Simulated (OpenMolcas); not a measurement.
# Mn⁴⁺ among point charges: CASSCF and CASPT2 levels and susceptibility, part 2 of 2

Aim: the splitting of the states of Mn⁴⁺ in the field of 6 point charges, its lowest levels with spin-orbit coupling and its magnetic susceptibility.

OpenMolcas 26.06; ANO-RCC-VDZP, DKH2, active space 3 electrons in 5 orbitals (3d), orbitals: per spin and parity. Surroundings: 6 point charges of -2 e arranged as a trigonal prism (D3h), 1.89 Å from the ion, with a polar angle of 44.2° against the regular 49.1°.

### 5 RASSI: spin-orbit coupling between the states

Contents of a.inp:

```
&RASSI
NrOfJobIphs=2 10 40
1 2 3 4 5 6 7 8 9 10
1 2 3 4 5 6 7 8 9 10 11 12 13 14 15 16 17 18 19 20 21 22 23 24 25 26 27
28 29 30 31 32 33 34 35 36 37 38 39 40
IphNames
JOB001
JOB002
EJob
SpinOrbit
DIPRint=1.0
SOCoupling=1000.0
Subsets=2
Property=9
'ANGMOM' 1 'ANGMOM' 2 'ANGMOM' 3 'MLTPL  1' 1 'MLTPL  1' 2 'MLTPL  1' 3
'AMFI' 1 'AMFI' 2 'AMFI' 3
SOProperty=3
'ANGMOM' 1 'ANGMOM' 2 'ANGMOM' 3
```

Launch:

```bash
$ OMP_NUM_THREADS=1 MOLCAS_MEM=1689 MOLCAS_PROJECT=a pymolcas a.inp > a.log
```

Output:

```text
SPIN-FREE ENERGIES:
  (Shifted by EMIN (a.u.) =      -1167.0193240338)

 SF State       Relative EMIN(au)   Rel lowest level(eV)    D:o, cm**(-1)      L_eff

     1             0.0000000000        0.0000000000              0.0000         2.9
     2             0.0106073500        0.2886406991           2328.0442         2.9
     3             0.0106073506        0.2886407144           2328.0444         2.9
     4             0.0289477117        0.7877073645           6353.2884         3.0
     5             0.0289600174        0.7880422202           6355.9892         3.0
     6             0.0301662495        0.8208654655           6620.7265         3.0
     7             0.0301662495        0.8208654655           6620.7265         3.0
    11             0.0946017950        2.5742459838          20762.6941         4.3
    12             0.0946017950        2.5742459838          20762.6941         4.3
     8             0.1019785359        2.7749773289          22381.7016         1.1
     9             0.1019785376        2.7749773744          22381.7019         1.1
    13             0.1053014132        2.8653974258          23110.9888         4.1
    14             0.1053428494        2.8665249623          23120.0830         4.1
    15             0.1108724270        3.0169924345          24333.6850         3.9
    16             0.1108724270        3.0169924345          24333.6850         3.9
    17             0.1116008065        3.0368126518          24493.5459         3.6
    18             0.1147458445        3.1223934935          25183.8019         5.0
    19             0.1147458445        3.1223934935          25183.8019         5.0
    20             0.1162762413        3.1640377145          25519.6852         3.8
    21             0.1162762419        3.1640377284          25519.6853         3.8
    22             0.1257970438        3.4231119462          27609.2598         1.8
    23             0.1310161087        3.5651299375          28754.7122         1.9
    24             0.1310161087        3.5651299375          28754.7122         1.9
    25             0.1419605232        3.8629426292          31156.7335         4.8
    26             0.1419605232        3.8629426292          31156.7335         4.8
    27             0.1465511184        3.9878590884          32164.2527         4.9
    28             0.1465559988        3.9879918892          32165.3238         4.9
    10             0.1484468013        4.0394432476          32580.3070         1.1
    29             0.1500689034        4.0835828939          32936.3173         2.6
    30             0.1521781409        4.1409781707          33399.2414         4.9
    31             0.1521781409        4.1409781707          33399.2414         4.9
    32             0.1570216168        4.2727758630          34462.2615         4.5
    33             0.1570216183        4.2727759033          34462.2618         4.5
    34             0.1614806411        4.3941120971          35440.9042         2.2
    35             0.1614806411        4.3941120971          35440.9042         2.2
    36             0.1642658765        4.4699022116          36052.1927         4.6
    37             0.1663996396        4.5279648656          36520.4996         2.3
    38             0.1663996404        4.5279648873          36520.4997         2.3
    39             0.2254216156        6.1340346503          49474.3260         3.1
    40             0.2254537598        6.1349093382          49481.3808         3.1
Eigenvalues of complex Hamiltonian:
   -----------------------------------
  (Shifted by EMIN (a.u.) =      -1167.0193240338)

 SO State       Relative EMIN(au)   Rel lowest level(eV)    D:o, cm**(-1)     J-value

     1            -0.0008982317        0.0000000000              0.0000         2.8
     2            -0.0008982317        0.0000000000              0.0000         2.8
     3            -0.0003773320        0.0141744041            114.3243         2.9
     4            -0.0003773320        0.0141744041            114.3243         2.9
     5             0.0097470472        0.2896727982           2336.3687         3.1
     6             0.0097470472        0.2896727982           2336.3687         3.1
     7             0.0106641452        0.3146283047           2537.6484         3.7
     8             0.0106641452        0.3146283047           2537.6484         3.7
     9             0.0109441128        0.3222466114           2599.0942         3.4
    10             0.0109441128        0.3222466114           2599.0942         3.4
    11             0.0113564948        0.3334680961           2689.6016         2.9
    12             0.0113564948        0.3334680961           2689.6016         2.9
    13             0.0254805333        0.7178027656           5789.4697         1.3
    14             0.0254805333        0.7178027656           5789.4697         1.3
    15             0.0272339644        0.7655160562           6174.3034         1.5
    16             0.0272339644        0.7655160562           6174.3034         1.5
    17             0.0283523129        0.7959478683           6419.7525         2.8
    18             0.0283523129        0.7959478683           6419.7525         2.8
    19             0.0291967500        0.8189261725           6605.0850         1.5
    20             0.0291967500        0.8189261725           6605.0850         1.5
    21             0.0301460009        0.8447566044           6813.4215         3.3
    22             0.0301460009        0.8447566044           6813.4215         3.3
    23             0.0315742009        0.8836199083           7126.8752         3.4
    24             0.0315742009        0.8836199083           7126.8752         3.4
    25             0.0317310938        0.8878891807           7161.3092         1.7
    26             0.0317310938        0.8878891807           7161.3092         1.7
    27             0.0326435024        0.9127170839           7361.5597         3.0
    28             0.0326435024        0.9127170839           7361.5597         3.0
    29             0.0939726903        2.5815693034          20821.7606         2.0
    30             0.0939726903        2.5815693034          20821.7606         2.0
    31             0.0944995308        2.5959053638          20937.3888         2.1
    32             0.0944995308        2.5959053638          20937.3888         2.1
    33             0.1006281426        2.7626733856          22282.4636         1.3
    34             0.1006281426        2.7626733856          22282.4636         1.3
    35             0.1013714275        2.7828991999          22445.5958         1.7
    36             0.1013714275        2.7828991999          22445.5958         1.7
    37             0.1020695771        2.8018968162          22598.8219         1.7
    38             0.1020695771        2.8018968162          22598.8219         1.7
    39             0.1028436011        2.8229590829          22768.7005         1.3
    40             0.1028436011        2.8229590829          22768.7005         1.3
    41             0.1047939121        2.8760297500          23196.7443         2.8
Weights of the five most important spin-orbit-free states for each spin-orbit state.

 SO State  Total energy (au)           Spin-free states, spin, and weights
 -------------------------------------------------------------------------------------------------------
    1        -0.000898       1 1.5  0.9294    2 1.5  0.0348    3 1.5  0.0348   17 0.5  0.0006   29 0.5  0.0001
    2        -0.000898       1 1.5  0.9294    2 1.5  0.0348    3 1.5  0.0348   17 0.5  0.0006   29 0.5  0.0001
    3        -0.000377       1 1.5  0.9706    3 1.5  0.0145    2 1.5  0.0145   23 0.5  0.0001   24 0.5  0.0001
    4        -0.000377       1 1.5  0.9706    2 1.5  0.0145    3 1.5  0.0145   23 0.5  0.0001   24 0.5  0.0001
    5         0.009747       2 1.5  0.4966    3 1.5  0.4966    1 1.5  0.0043    6 1.5  0.0010    7 1.5  0.0010
    6         0.009747       2 1.5  0.4966    3 1.5  0.4966    1 1.5  0.0043    6 1.5  0.0010    7 1.5  0.0010
    7         0.010664       2 1.5  0.4631    3 1.5  0.4631    1 1.5  0.0654    6 1.5  0.0038    7 1.5  0.0038
    8         0.010664       2 1.5  0.4631    3 1.5  0.4631    1 1.5  0.0654    6 1.5  0.0038    7 1.5  0.0038
    9         0.010944       3 1.5  0.4792    2 1.5  0.4792    1 1.5  0.0290    6 1.5  0.0058    7 1.5  0.0058
   10         0.010944       3 1.5  0.4792    2 1.5  0.4792    1 1.5  0.0290    6 1.5  0.0058    7 1.5  0.0058
   11         0.011356       3 1.5  0.4957    2 1.5  0.4957    7 1.5  0.0040    6 1.5  0.0040   15 0.5  0.0003
   12         0.011356       3 1.5  0.4957    2 1.5  0.4957    7 1.5  0.0040    6 1.5  0.0040   15 0.5  0.0003
```

These steps: 10 s of run time, 1 thread of Arm Neoverse V1, shared host.

Spin-free states, with their symmetry labels:

| state | degeneracy | E (cm-1) | free-ion L (%) |
| --- | --- | --- | --- |
| 4A2 | 1 | 0 | F (96) |
| 4E | 2 | 2328 | F (96) |
| 4A2 | 1 | 6353 | F (100) |
| 4A1 | 1 | 6356 | F (100) |
| 4E | 2 | 6621 | F (100) |
| 2E | 2 | 20763 | G (74) |
| 4E | 2 | 22382 | P (96) |
| 2A2 | 1 | 23111 | G (90) |
| 2A1 | 1 | 23120 | G (90) |
| 2E | 2 | 24334 | G (92) |
| 2A1 | 1 | 24494 | G (74) |
| 2E | 2 | 25184 | H (100) |
| 2E | 2 | 25520 | G (89) |
| 2A2 | 1 | 27609 | P (85) |
| 2E | 2 | 28755 | P (51) |
| 2E | 2 | 31157 | H (74) |
| 2A1 | 1 | 32164 | H (90) |
| 2A2 | 1 | 32165 | H (90) |
| 4A2 | 1 | 32580 | P (96) |
| 2A1 | 1 | 32936 | D (75) |
| 2E | 2 | 33399 | H (91) |
| 2E | 2 | 34462 | H (77) |
| 2E | 2 | 35441 | D (88) |
| 2A2 | 1 | 36052 | H (83) |

With spin-orbit coupling:

```csv
E (cm-1),Degeneracy,Label,2S+1,g
0.0,2,E1/2,4,1.99 2.68 2.68
114.3,2,E3/2,4,0.00 0.00 5.95
2336,2,E1/2,4,2.81 2.81 3.10
2538,2,E1/2,4,0.90 4.13 4.13
2599,2,E3/2,4,0.00 0.00 4.04
2690,2,E1/2,4,0.00 0.00 7.99
5789,2,E3/2,4,0.00 0.00 0.20
6174,2,E1/2,4,0.02 0.02 4.32
6420,2,E1/2,4,0.01 0.01 1.99
6605,2,E1/2,4,0.01 0.01 8.38
6813,2,E3/2,4,0.00 0.00 1.81
7127,2,E1/2,4,0.01 0.01 5.69
7161,2,E3/2,4,0.00 0.00 12.00
7362,2,E1/2,4,0.01 0.01 9.62
20822,2,E1/2,2,0.00 0.00 6.07
20937,2,E3/2,2,0.00 0.00 9.96
22282,2,E1/2,4,1.34 1.34 3.82
22446,2,E1/2,4,0.16 1.28 1.28
22599,2,E3/2,4,0.00 0.00 4.00
22769,2,E1/2,4,0.00 0.00 7.99
23197,2,E1/2,2,0.06 0.06 4.17
23391,2,E1/2,2,0.05 0.05 7.92
24491,2,E3/2,2,0.00 0.00 2.10
24549,2,E1/2,2,0.42 0.42 1.83
```

The table of states holds 24 of 33 computed; the rest, higher up, is left out. Labels of spin-orbit levels are those of the rotation subgroup (D3 for D3h). Principal g values are given for doublets only; a zero marks a field direction without first-order Zeeman splitting.

Powder χT (cm³ K/mol): 0.58 at 2 K, 0.59 at 5 K, 0.62 at 10 K, 0.66 at 20 K, 0.81 at 50 K, 0.99 at 100 K, 1.11 at 150 K, 1.18 at 200 K, 1.25 at 250 K, 1.30 at 300 K.

Orbitals of the lowest block (energies include the constant potential of the surroundings):

| shell | space | energy (hartree) | mean occupation | ⟨r²⟩ (bohr²) |
| --- | --- | --- | --- | --- |
| 1s | inactive | -241.3308 | 2.000 | 0.00495 |
| 2s | inactive | -28.4371 | 2.000 | 0.0909 |
| 2p | inactive | -23.7912 | 6.000 | 0.0744 |
| 3s | inactive | -2.6390 | 2.000 | 0.817 |
| 3p | inactive | -1.2185 | 6.000 | 0.896 |
| 3d | RAS2 |  | 3.000 | 1.15 |

### 6 CASPT2: IPEA 0.25, imaginary shift 0.1 (closed shells correlated: 3s 3p)

Contents of a.inp:

```
>>> COPY JOB001 $Project.JobIph
&CASPT2
Multistate=10 1 2 3 4 5 6 7 8 9 10
NoMult
Frozen=5
IPEA=0.25
Imaginary=0.1
MaxIter=60
WThr=0.0 0.3 0.05
PrWF=0.5
NoMix
>>> COPY JOB002 $Project.JobIph
&CASPT2
Multistate=40 1 2 3 4 5 6 7 8 9 10 11 12 13 14 15 16 17 18 19 20 21 22
23 24 25 26 27 28 29 30 31 32 33 34 35 36 37 38 39 40
NoMult
Frozen=5
IPEA=0.25
Imaginary=0.1
MaxIter=60
WThr=0.0 0.3 0.05
PrWF=0.5
NoMix
```

Output:

```text
Orbital specifications:
      -----------------------

      Symmetry species                           1
                                                 a
      Frozen orbitals                            5
      Inactive orbitals                          4
      Active orbitals                            5
      Secondary orbitals                        20
      Deleted orbitals                           0
      Number of basis functions                 34
Type of calculation                        SS-CASPT2
      Fock operator                              state-specific
      IPEA shift                                 0.25
      Real shift                                 0.00
      Imaginary shift                            0.10
      The input orbitals will be transformed to quasi-canonical
Reference energy:       -1167.0193240338
      E2 (Non-variational):      -0.2303174033
      Shift correction:          -0.0000561859
      E2 (Variational):          -0.2303735892
      Total energy:           -1167.2496976230
      Residual norm:              0.0000003609
      Reference weight:           0.96703
      Contributions to the CASPT2 correlation energy
      Active & Virtual Only:         -0.0123900514
      One Inactive Excited:          -0.1004769954
      Two Inactive Excited:          -0.1174503565
Reference energy:       -1167.0087166837
      E2 (Non-variational):      -0.2313236932
      Shift correction:          -0.0000566174
      E2 (Variational):          -0.2313803106
      Total energy:           -1167.2400969944
      Residual norm:              0.0000004372
      Reference weight:           0.96670
      Contributions to the CASPT2 correlation energy
      Active & Virtual Only:         -0.0123862679
      One Inactive Excited:          -0.1009534340
      Two Inactive Excited:          -0.1179839914
::    CASPT2 Root  1     Total energy:  -1167.24969762
::    CASPT2 Root  2     Total energy:  -1167.24009699
::    CASPT2 Root  3     Total energy:  -1167.24009694
::    CASPT2 Root  4     Total energy:  -1167.22243921
::    CASPT2 Root  5     Total energy:  -1167.22243430
::    CASPT2 Root  6     Total energy:  -1167.21669374
::    CASPT2 Root  7     Total energy:  -1167.21622232
::    CASPT2 Root  8     Total energy:  -1167.16170972
::    CASPT2 Root  9     Total energy:  -1167.16170961
::    CASPT2 Root 10     Total energy:  -1167.11175262
Orbital specifications:
      -----------------------

      Symmetry species                           1
                                                 a
      Frozen orbitals                            5
      Inactive orbitals                          4
      Active orbitals                            5
      Secondary orbitals                        20
      Deleted orbitals                           0
      Number of basis functions                 34
Type of calculation                        SS-CASPT2
      Fock operator                              state-specific
      IPEA shift                                 0.25
      Real shift                                 0.00
      Imaginary shift                            0.10
      The input orbitals will be transformed to quasi-canonical
Reference energy:       -1166.9247222388
      E2 (Non-variational):      -0.2374746461
      Shift correction:          -0.0000649151
      E2 (Variational):          -0.2375395612
      Total energy:           -1167.1622618000
      Residual norm:              0.0000003074
      Reference weight:           0.96512
      Contributions to the CASPT2 correlation energy
      Active & Virtual Only:         -0.0136903087
      One Inactive Excited:          -0.1066276693
      Two Inactive Excited:          -0.1171566681
Reference energy:       -1166.9247222388
      E2 (Non-variational):      -0.2374951898
      Shift correction:          -0.0000649369
      E2 (Variational):          -0.2375601268
      Total energy:           -1167.1622823655
      Residual norm:              0.0000003078
      Reference weight:           0.96512
      Contributions to the CASPT2 correlation energy
      Active & Virtual Only:         -0.0136905489
      One Inactive Excited:          -0.1066233980
      Two Inactive Excited:          -0.1171812429
::    CASPT2 Root  1     Total energy:  -1167.16226180
::    CASPT2 Root  2     Total energy:  -1167.16228237
::    CASPT2 Root  3     Total energy:  -1167.15424835
::    CASPT2 Root  4     Total energy:  -1167.15422634
::    CASPT2 Root  5     Total energy:  -1167.14910478
::    CASPT2 Root  6     Total energy:  -1167.14910987
::    CASPT2 Root  7     Total energy:  -1167.15061345
::    CASPT2 Root  8     Total energy:  -1167.13899753
::    CASPT2 Root  9     Total energy:  -1167.13899769
::    CASPT2 Root 10     Total energy:  -1167.14407525
::    CASPT2 Root 11     Total energy:  -1167.14407658
::    CASPT2 Root 12     Total energy:  -1167.13819756
::    CASPT2 Root 13     Total energy:  -1167.13427765
::    CASPT2 Root 14     Total energy:  -1167.13427726
::    CASPT2 Root 15     Total energy:  -1167.11207913
::    CASPT2 Root 16     Total energy:  -1167.11206738
::    CASPT2 Root 17     Total energy:  -1167.10868959
::    CASPT2 Root 18     Total energy:  -1167.10868563
::    CASPT2 Root 19     Total energy:  -1167.11593720
::    CASPT2 Root 20     Total energy:  -1167.10303738
::    CASPT2 Root 21     Total energy:  -1167.10305642
::    CASPT2 Root 22     Total energy:  -1167.09933943
::    CASPT2 Root 23     Total energy:  -1167.09933926
::    CASPT2 Root 24     Total energy:  -1167.10801943
::    CASPT2 Root 25     Total energy:  -1167.10808147
::    CASPT2 Root 26     Total energy:  -1167.09034295
::    CASPT2 Root 27     Total energy:  -1167.09849414
::    CASPT2 Root 28     Total energy:  -1167.09849433
::    CASPT2 Root 29     Total energy:  -1167.04522281
::    CASPT2 Root 30     Total energy:  -1167.04519175
```

This run: 3.9 s of run time, 1 thread of Arm Neoverse V1, shared host.

SS-CASPT2: lowest energy less the reference's lowest, -0.2304 hartree; reference weights 0.960 to 0.968.

Spin-free states, with their symmetry labels:

| state | degeneracy | E (cm-1) | free-ion L (%) |
| --- | --- | --- | --- |
| 4A2 | 1 | 0 | F (96) |
| 4E | 2 | 2107 | F (96) |
| 4A2 | 1 | 5983 | F (100) |
| 4A1 | 1 | 5984 | F (100) |
| 4E | 2 | 7295 | F (100) |
| 2E | 2 | 19188 | G (74) |
| 4E | 2 | 19311 | P (96) |
| 2A2 | 1 | 20949 | G (90) |
| 2A1 | 1 | 20954 | G (90) |
| 2A1 | 1 | 21746 | G (74) |
| 2E | 2 | 22077 | G (92) |
| 2E | 2 | 23181 | G (89) |
| 2E | 2 | 24296 | H (100) |
| 2A2 | 1 | 24471 | P (85) |
| 2E | 2 | 25332 | P (51) |
| 2A1 | 1 | 29357 | D (75) |
| 2E | 2 | 30205 | H (74) |
| 4A2 | 1 | 30275 | P (96) |
| 2A1 | 1 | 30948 | H (90) |
| 2A2 | 1 | 30949 | H (90) |
| 2E | 2 | 31088 | D (88) |
| 2E | 2 | 32186 | H (91) |
| 2E | 2 | 33000 | H (77) |
| 2E | 2 | 33185 | P (45) |

With spin-orbit coupling:

```tsv
E (cm-1)	Degeneracy	Label	2S+1	g
0	2	E1/2	4	1.99 2.57 2.57
130	2	E3/2	4	0.00 0.00 5.94
2140	2	E1/2	4	2.90 2.90 3.07
2350	2	E1/2	4	0.93 4.32 4.32
2410	2	E3/2	4	0.00 0.00 4.05
2490	2	E1/2	4	0.00 0.00 7.99
5490	2	E3/2	4	0.00 0.00 0.05
5900	2	E1/2	4	0.01 0.01 4.07
6340	2	E1/2	4	0.01 0.01 8.07
6810	2	E3/2	4	0.00 0.00 12.00
7100	2	E1/2	4	0.00 0.00 1.99
7440	2	E3/2	4	0.00 0.00 1.96
7730	2	E1/2	4	0.00 0.00 5.93
7960	2	E1/2	4	0.00 0.00 9.93
19230	2	E1/2	4	1.37 1.37 3.81
19240	2	E1/2	2	0.00 0.00 6.11
19390	2	E1/2	4	0.17 1.32 1.32
19400	2	E3/2	2	0.00 0.00 9.97
19550	2	E3/2	4	0.00 0.00 4.00
19720	2	E1/2	4	0.00 0.00 8.00
21040	2	E1/2	2	0.03 0.03 4.19
21280	2	E1/2	2	0.01 0.01 7.88
21840	2	E1/2	2	0.13 0.13 1.90
22250	2	E3/2	2	0.00 0.00 2.11
```

Powder χT (cm³ K/mol): 0.54 at 2 K, 0.56 at 5 K, 0.58 at 10 K, 0.62 at 20 K, 0.74 at 50 K, 0.92 at 100 K, 1.04 at 150 K, 1.13 at 200 K, 1.19 at 250 K, 1.25 at 300 K.

### 7 The methods side by side

A. CASSCF
B. SS-CASPT2, IPEA 0.25, imaginary shift 0.1 (closed shells correlated: 3s 3p)

| method | ground state | first state of that spin (cm-1) | first gap with spin-orbit (cm-1) | χT at 300 K |
| --- | --- | --- | --- | --- |
| A | 4A2 | 4E 2328 | 114.3 | 1.30 |
| B | 4A2 | 4E 2107 | 125.6 | 1.25 |

### 8 Summary of results

What follows sums up all 2 parts.

| quantity | value |
| --- | --- |
| method | SS-CASPT2, IPEA 0.25, imaginary shift 0.1 (closed shells correlated: 3s 3p) |
| spin-free ground state | 4A2, 1-fold in its orbital part |
| first state of the same spin within the active space | 4E at 2110 cm⁻¹ |
| lowest level | 2-fold E1/2, g = 1.99, 2.57, 2.57 |
| next level | 125.6 cm⁻¹ |
| χT at 300 K | 1.25 cm³ K/mol |
| effective moment at 300 K | 3.17 μB |

Cost by method:

| method | time of its own steps | time with the reference |
| --- | --- | --- |
| A. CASSCF | 10 s | 10 s |
| B. SS-CASPT2, IPEA 0.25, imaginary shift 0.1, +3s 3p | 3.9 s | 14 s |

Times are of one thread on a shared host.

What this shows: The spin-free ground state (4A2) comes to 96 % from free-ion F terms and keeps the highest spin of the shell. χT at 300 K is 1.25, against 1.88 cm³ K/mol for the spin alone, so spin-orbit coupling lowers it. CASPT2 does not keep the components of a term degenerate, and the means are used. The field of point charges can differ much from that of real complexes. This is an electrostatic model: the charges have no orbitals.
